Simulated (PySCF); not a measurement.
# hexafluoroethane (C₂F₆): electronic excitations at several levels of theory

Aim: compute the electronic excitations of hexafluoroethane (C₂F₆) (`FC(F)(F)C(F)(F)F`) at several levels, and see how far they spread and what each costs.

Programs: PySCF 2.14.0, with density-fitted response routines of our own. Each step states its level of theory. These are calculated values for one molecule in the gas phase, unless marked as measured. Atoms are numbered from 0 throughout.

**What was measured.**

Muller, Mokrushina, Arlt, J. Chem. Eng. Data 57 (2012) 1231, supporting information reports: dipole moment (phase not stated) 0 D.

From NIST CCCBDB Release 22 (SRD 101), experimental polarizabilities, for the gas: polarisability 4.668 Å³.

The results are compared with them further down.

## Step 1: Starting geometry

8 atoms, charge 0, multiplicity 1; geometry from: GFN2-xTB.

Bonds of the start (Å): F0–C1 1.33, C1–F2 1.33, C1–F3 1.33, C1–C4 1.56, C4–F5 1.33, C4–F6 1.33, C4–F7 1.33.

## Step 2: Optimising the geometry at PBE0-D3(BJ)/def2-SVP

The job: settings as JSON, then the geometry in Å.

```
{"job": {"xc": "PBE0", "basis": "def2-SVP", "d3": "d3bj", "grid": 1, "kind": "geom"}, "charge": 0, "multiplicity": 1}
F      1.399414    -0.292322    -1.031753
C      0.768188    -0.069173     0.114777
F      1.260261     1.038854     0.656012
F      1.016651    -1.083283     0.935154
C     -0.765759     0.072656    -0.122341
F     -1.020441     1.084735    -0.942958
F     -1.256428    -1.037790    -0.660153
F     -1.392828     0.295735     1.026698
```

The program printed:

```text
step   0  E = -674.12320619  max force = 0.005978
step   1  E = -674.12370545  max force = 0.003172
step   2  E = -674.12393771  max force = 0.000501
step   3  E = -674.12394941  max force = 0.000263
optimisation converged
```

Wall time 19 s (1 thread, shared host).

The steps of the relaxation:

| step | energy from step 0 (eV) | largest force component (eV/Å) |
| --- | --- | --- |
| 0 | 0.0000 | 0.3074 |
| 1 | -0.0136 | 0.1631 |
| 2 | -0.0199 | 0.0258 |
| 3 | -0.0202 | 0.0135 |

Close pairs (by a distance rule), those that changed most:

| bond | before (Å) | after (Å) | change (Å) |
| --- | --- | --- | --- |
| C1–C4 | 1.559 | 1.543 | -0.016 |
| C4–F7 | 1.328 | 1.323 | -0.004 |
| F0–C1 | 1.328 | 1.323 | -0.004 |
| C4–F6 | 1.328 | 1.324 | -0.004 |
| C1–F3 | 1.328 | 1.324 | -0.004 |
| C1–F2 | 1.328 | 1.324 | -0.004 |
| C4–F5 | 1.328 | 1.324 | -0.004 |

The next job starts from the end point, and lists it.

| at the end point | value |
| --- | --- |
| point group (found at 0.08 Å tolerance) | D3d |
| rotational constants (GHz, main isotopes) | 2.859, 1.857, 1.856 |
| dipole moment (D) | 0.00 |

## Step 3: Ultraviolet spectrum: PBE0/def2-TZVP

The job: settings as JSON, then the geometry in Å.

```
{"job": {"kind": "uv", "xc": "PBE0", "basis": "def2-TZVP"}, "charge": 0, "multiplicity": 1}
F      1.389686    -0.297026    -1.013261
C      0.757388    -0.075488     0.127935
F      1.231334     1.030605     0.679267
F      0.969294    -1.094222     0.946169
C     -0.755110     0.077932    -0.134153
F     -0.967155     1.095587    -0.953563
F     -1.229240    -1.028888    -0.683944
F     -1.387139     0.300911     1.006985
```

With the program's defaults for keys left out, this is: TDDFT PBE0/def2-TZVP, vertical, gas phase, core orbitals frozen in the response.

The program printed:

```text
coarse grid: 8688 points
cycle   1  E = -674.6757059465  dE =  1.612e+00  |g| = 1.238e+00  |ddm| = 2.496e+00
cycle   2  E = -674.3321279057  dE =  3.436e-01  |g| = 2.007e+00  |ddm| = 1.344e+00
cycle   3  E = -674.9168196483  dE = -5.847e-01  |g| = 3.742e-02  |ddm| = 7.964e-01
cycle   4  E = -674.9170080699  dE = -1.884e-04  |g| = 1.723e-02  |ddm| = 3.448e-02
cycle   5  E = -674.9170470429  dE = -3.897e-05  |g| = 2.505e-03  |ddm| = 1.111e-02
cycle   6  E = -674.9170481286  dE = -1.086e-06  |g| = 5.027e-04  |ddm| = 2.185e-03
final grid: 92040 points
cycle   7  E = -674.9334121364  dE = -9.883e-05  |g| = 3.562e-03  |ddm| = 3.766e-02
cycle   8  E = -674.9334109369  dE =  1.200e-06  |g| = 4.602e-03  |ddm| = 3.929e-03
cycle   9  E = -674.9334141691  dE = -3.232e-06  |g| = 4.509e-04  |ddm| = 2.065e-03
cycle  10  E = -674.9334141920  dE = -2.286e-08  |g| = 1.384e-04  |ddm| = 2.824e-04
cycle  11  E = -674.9334141950  dE = -2.968e-09  |g| = 1.653e-05  |ddm| = 9.473e-05
cycle  12  E = -674.9334141950  dE = -3.206e-11  |g| = 4.564e-06  |ddm| = 1.275e-05
converged SCF energy = -674.9334141950

Static polarisability (au): isotropic 28.423, principal 27.941 28.658 28.669

Singlet excitations
state   eV       nm        f      main configurations
  1  11.7973    105.1   0.03673   H->L 0.95
  2  11.7984    105.1   0.03670   H->L+1 0.95
  3  12.6087     98.3   0.00000   H->L+2 0.98
  4  12.9568     95.7   0.02593   H-1->L 0.84
  5  12.9582     95.7   0.02592   H-1->L+1 0.84
  6  13.1214     94.5   0.00000   H-2->L 0.93
  7  13.1228     94.5   0.00000   H-2->L+1 0.93
  8  13.2214     93.8   0.01335   H-3->L 0.44, H-4->L+1 0.43
  9  13.2216     93.8   0.01313   H-4->L 0.48, H-3->L+1 0.39
 10  13.2274     93.7   0.00004   H-3->L+1 0.53, H-4->L 0.43

Triplet excitations (Tamm-Dancoff, eV): 10.7355 10.7367 12.3198 12.3772
```

Wall time 69 s (1 thread, shared host).

Frontier orbitals and where they lie:

| orbital | eV | atoms |
| --- | --- | --- |
| HOMO−3 | -12.92 | F3 24 %, F5 24 %, F0 16 % |
| HOMO−2 | -12.75 | F3 16 %, F7 16 %, F6 16 % |
| HOMO−1 | -12.55 | F3 16 %, F7 16 %, F0 16 % |
| HOMO | -11.33 | C1 18 %, C4 18 %, F3 11 % |
| LUMO | 2.19 | C1 31 %, C4 31 %, F5 9 % |
| LUMO+1 | 2.19 | C4 31 %, C1 31 %, F2 9 % |
| LUMO+2 | 2.76 | C4 38 %, C1 38 %, F6 4 % |

With each of the 10 states as a Gaussian band of 0.4 eV half-width at 1/e, the curve within the window shown has maxima at 105 nm (ε 3,000) L/(mol cm). Beyond the last state computed it falls off for lack of states. The curve at chosen wavelengths:

```tsv
nm	ε (L/mol/cm)
100	625
101	833
102	1376
103	2088
104	2705
105	2972
106	2789
107	2254
108	1581
109	971
110	526
```

Further results of this job:

| property | computed | measured |
| --- | --- | --- |
| dipole moment (D) | 0.00 | 0.00 |
| polarisability (Å³) | 4.21 | 4.67 |
| HOMO–LUMO gap (eV) | 13.53 | – |
| −ε(HOMO) (eV) | 11.33 | – |

Measured: unstated (gas or solution; conformer average); Muller, Mokrushina, Arlt, J. Chem. Eng. Data 57 (2012) 1231, supporting information; gas; NIST CCCBDB Release 22 (SRD 101), experimental polarizabilities.

## Step 4: TDDFT and polarisability: PBE0/aug-cc-pVDZ

Same as in step 3 but for these lines:

```diff
@@ -1,2 +1,2 @@
-{"job": {"kind": "uv", "xc": "PBE0", "basis": "def2-TZVP"}, "charge": 0, "multiplicity": 1}
+{"job": {"kind": "uv", "xc": "PBE0", "basis": "aug-cc-pVDZ"}, "charge": 0, "multiplicity": 1}
 F      1.389686    -0.297026    -1.013261
```

With the program's defaults for keys left out, this is: TDDFT PBE0/aug-cc-pVDZ, vertical, gas phase, core orbitals frozen in the response.

The program printed:

```text
coarse grid: 8688 points
cycle   1  E = -674.5003310609  dE =  1.630e+00  |g| = 1.139e+00  |ddm| = 4.952e+00
cycle   2  E = -674.2038438118  dE =  2.965e-01  |g| = 1.819e+00  |ddm| = 3.585e+00
cycle   3  E = -674.7231448794  dE = -5.193e-01  |g| = 4.323e-02  |ddm| = 2.218e+00
cycle   4  E = -674.7234034510  dE = -2.586e-04  |g| = 1.923e-02  |ddm| = 7.537e-02
cycle   5  E = -674.7234608833  dE = -5.743e-05  |g| = 2.380e-03  |ddm| = 2.572e-02
cycle   6  E = -674.7234619473  dE = -1.064e-06  |g| = 4.375e-04  |ddm| = 4.790e-03
final grid: 92040 points
cycle   7  E = -674.7249321606  dE = -4.091e-05  |g| = 6.154e-03  |ddm| = 6.609e-02
cycle   8  E = -674.7249256482  dE =  6.512e-06  |g| = 9.057e-03  |ddm| = 1.788e-02
cycle   9  E = -674.7249385977  dE = -1.295e-05  |g| = 1.651e-04  |ddm| = 1.019e-02
cycle  10  E = -674.7249386026  dE = -4.907e-09  |g| = 4.412e-05  |ddm| = 3.805e-04
cycle  11  E = -674.7249386029  dE = -2.979e-10  |g| = 1.704e-05  |ddm| = 8.823e-05
converged SCF energy = -674.7249386029

Static polarisability (au): isotropic 31.515, principal 31.507 31.514 31.524

Singlet excitations
state   eV       nm        f      main configurations
  1  10.7568    115.3   0.00000   H->L 0.99
  2  11.2108    110.6   0.02492   H->L+2 0.89
  3  11.2113    110.6   0.02491   H->L+3 0.89
  4  11.3748    109.0   0.11262   H->L+1 0.99
  5  11.8657    104.5   0.00000   H-1->L 0.92
  6  12.0318    103.0   0.00000   H-2->L 0.83, H-1->L+1 0.14
  7  12.2541    101.2   0.00000   H-3->L 0.93
  8  12.2545    101.2   0.00000   H-4->L 0.93
  9  12.2975    100.8   0.00214   H-1->L+2 0.38, H->L+7 0.30, H->L+8 0.12
 10  12.2977    100.8   0.00218   H-1->L+3 0.38, H->L+8 0.30, H->L+7 0.12

Triplet excitations (Tamm-Dancoff, eV): 10.5411 10.5420 10.6298 11.2654
```

It took 40 s on 1 thread, shared host.

Key values: HOMO -11.39 eV, LUMO 0.53 eV; lowest singlet 10.76 eV.

## Step 5: Ultraviolet spectrum: PBE0/6-31+G*

Same as in step 4 but for these lines:

```diff
@@ -1,2 +1,2 @@
-{"job": {"kind": "uv", "xc": "PBE0", "basis": "aug-cc-pVDZ"}, "charge": 0, "multiplicity": 1}
+{"job": {"kind": "uv", "xc": "PBE0", "basis": "6-31+G*"}, "charge": 0, "multiplicity": 1}
 F      1.389686    -0.297026    -1.013261
```

Level: TDDFT PBE0/6-31+G*, vertical, gas phase, core orbitals frozen in the response.

The program printed:

```text
coarse grid: 8688 points
cycle   1  E = -674.4212966317  dE =  1.623e+00  |g| = 1.114e+00  |ddm| = 2.935e+00
cycle   2  E = -674.1418508608  dE =  2.794e-01  |g| = 1.771e+00  |ddm| = 1.863e+00
cycle   3  E = -674.6403433307  dE = -4.985e-01  |g| = 4.502e-02  |ddm| = 1.148e+00
cycle   4  E = -674.6406546891  dE = -3.114e-04  |g| = 1.984e-02  |ddm| = 4.922e-02
cycle   5  E = -674.6407232274  dE = -6.854e-05  |g| = 2.261e-03  |ddm| = 1.396e-02
cycle   6  E = -674.6407241712  dE = -9.438e-07  |g| = 3.764e-04  |ddm| = 2.477e-03
final grid: 92040 points
cycle   7  E = -674.6594827805  dE = -2.529e-05  |g| = 7.524e-03  |ddm| = 2.697e-02
cycle   8  E = -674.6594729744  dE =  9.806e-06  |g| = 1.104e-02  |ddm| = 1.121e-02
cycle   9  E = -674.6594921213  dE = -1.915e-05  |g| = 1.284e-04  |ddm| = 6.487e-03
cycle  10  E = -674.6594921244  dE = -3.030e-09  |g| = 2.690e-05  |ddm| = 1.327e-04
cycle  11  E = -674.6594921245  dE = -8.140e-11  |g| = 1.615e-05  |ddm| = 3.217e-05
converged SCF energy = -674.6594921245

Static polarisability (au): isotropic 29.630, principal 29.266 29.807 29.818

Singlet excitations
state   eV       nm        f      main configurations
  1  10.9036    113.7   0.00000   H->L 0.99
  2  11.3514    109.2   0.02909   H->L+1 0.90
  3  11.3520    109.2   0.02908   H->L+2 0.90
  4  11.6673    106.3   0.13785   H->L+3 0.99
  5  11.9897    103.4   0.00000   H-1->L 0.93
  6  12.1602    102.0   0.00000   H-2->L 0.86, H-1->L+3 0.11
  7  12.3831    100.1   0.00000   H-3->L 0.94
  8  12.3834    100.1   0.00000   H-4->L 0.94
  9  12.4568     99.5   0.01132   H-1->L+1 0.65, H->L+8 0.17
 10  12.4573     99.5   0.01130   H-1->L+2 0.65, H->L+7 0.17

Triplet excitations (Tamm-Dancoff, eV): 10.6128 10.6138 10.7711 11.5312
```

Run time: 26 s. Hardware: 1 thread, shared host.

In short: HOMO -11.49 eV, LUMO 0.60 eV; lowest singlet 10.90 eV.

## Step 6: Run by run: electronic excitations

Excitations and ground-state properties, with basis size and wall time:

| run | lowest singlet (eV) | brightest (eV) | f | gap (eV) | α (Å³) | μ (D) | functions | time |
| --- | --- | --- | --- | --- | --- | --- | --- | --- |
| PBE0/def2-TZVP | 11.80 | 11.80 | 0.037 | 13.53 | 4.21 | 0.00 | 248 | 69 s |
| PBE0/aug-cc-pVDZ | 10.76 | 11.37 | 0.113 | 11.92 | 4.67 | 0.00 | 184 | 40 s |
| PBE0/6-31+G* | 10.90 | 11.67 | 0.138 | 12.09 | 4.39 | 0.00 | 144 | 26 s |

Measured dipole: 0.00 D (unstated (gas or solution; conformer average); Muller, Mokrushina, Arlt, J. Chem. Eng. Data 57 (2012) 1231, supporting information).

Measured polarisability: 4.67 Å³ (gas; NIST CCCBDB Release 22 (SRD 101), experimental polarizabilities).

## Step 7: Results

```
                            quantity                         value
                         point group                           D3d
rotational constants (main isotopes)          2.86, 1.86, 1.86 GHz
     lowest singlet (PBE0/def2-TZVP)  11.80 eV (105 nm), f = 0.037
                      lowest triplet                      10.74 eV
         range of the lowest singlet             10.76 to 11.80 eV
```

What this shows: Single values in the summary come from the first run of each kind that ended normally (PBE0/def2-TZVP), which need not be the best level. The optimisation took 3 steps and gained 0.020 eV; among the close pairs (by a distance rule), C1–C4 changed most, from 1.559 to 1.543 Å. No frequency check was run at this level, so the end point may be a saddle. States above −ε(HOMO) lie where TDDFT describes them poorly and they hang on the basis; the brightest is among them. The basis of PBE0/def2-TZVP has no diffuse functions, so Rydberg states are missing and the high states are unreliable. The dipole moment, 0.00 D, compares with 0.00 D measured (one conformer here). The polarisability is 10 % below the measured 4.67 Å³. The lowest singlet runs from 10.76 eV (PBE0/aug-cc-pVDZ) to 11.80 eV (PBE0/def2-TZVP), while the orbital gap spans 11.92 to 13.53 eV. The lowest state need not be the same one in every run. One molecule ranks no method: errors cancel, and vibration and temperature are missing from all runs.
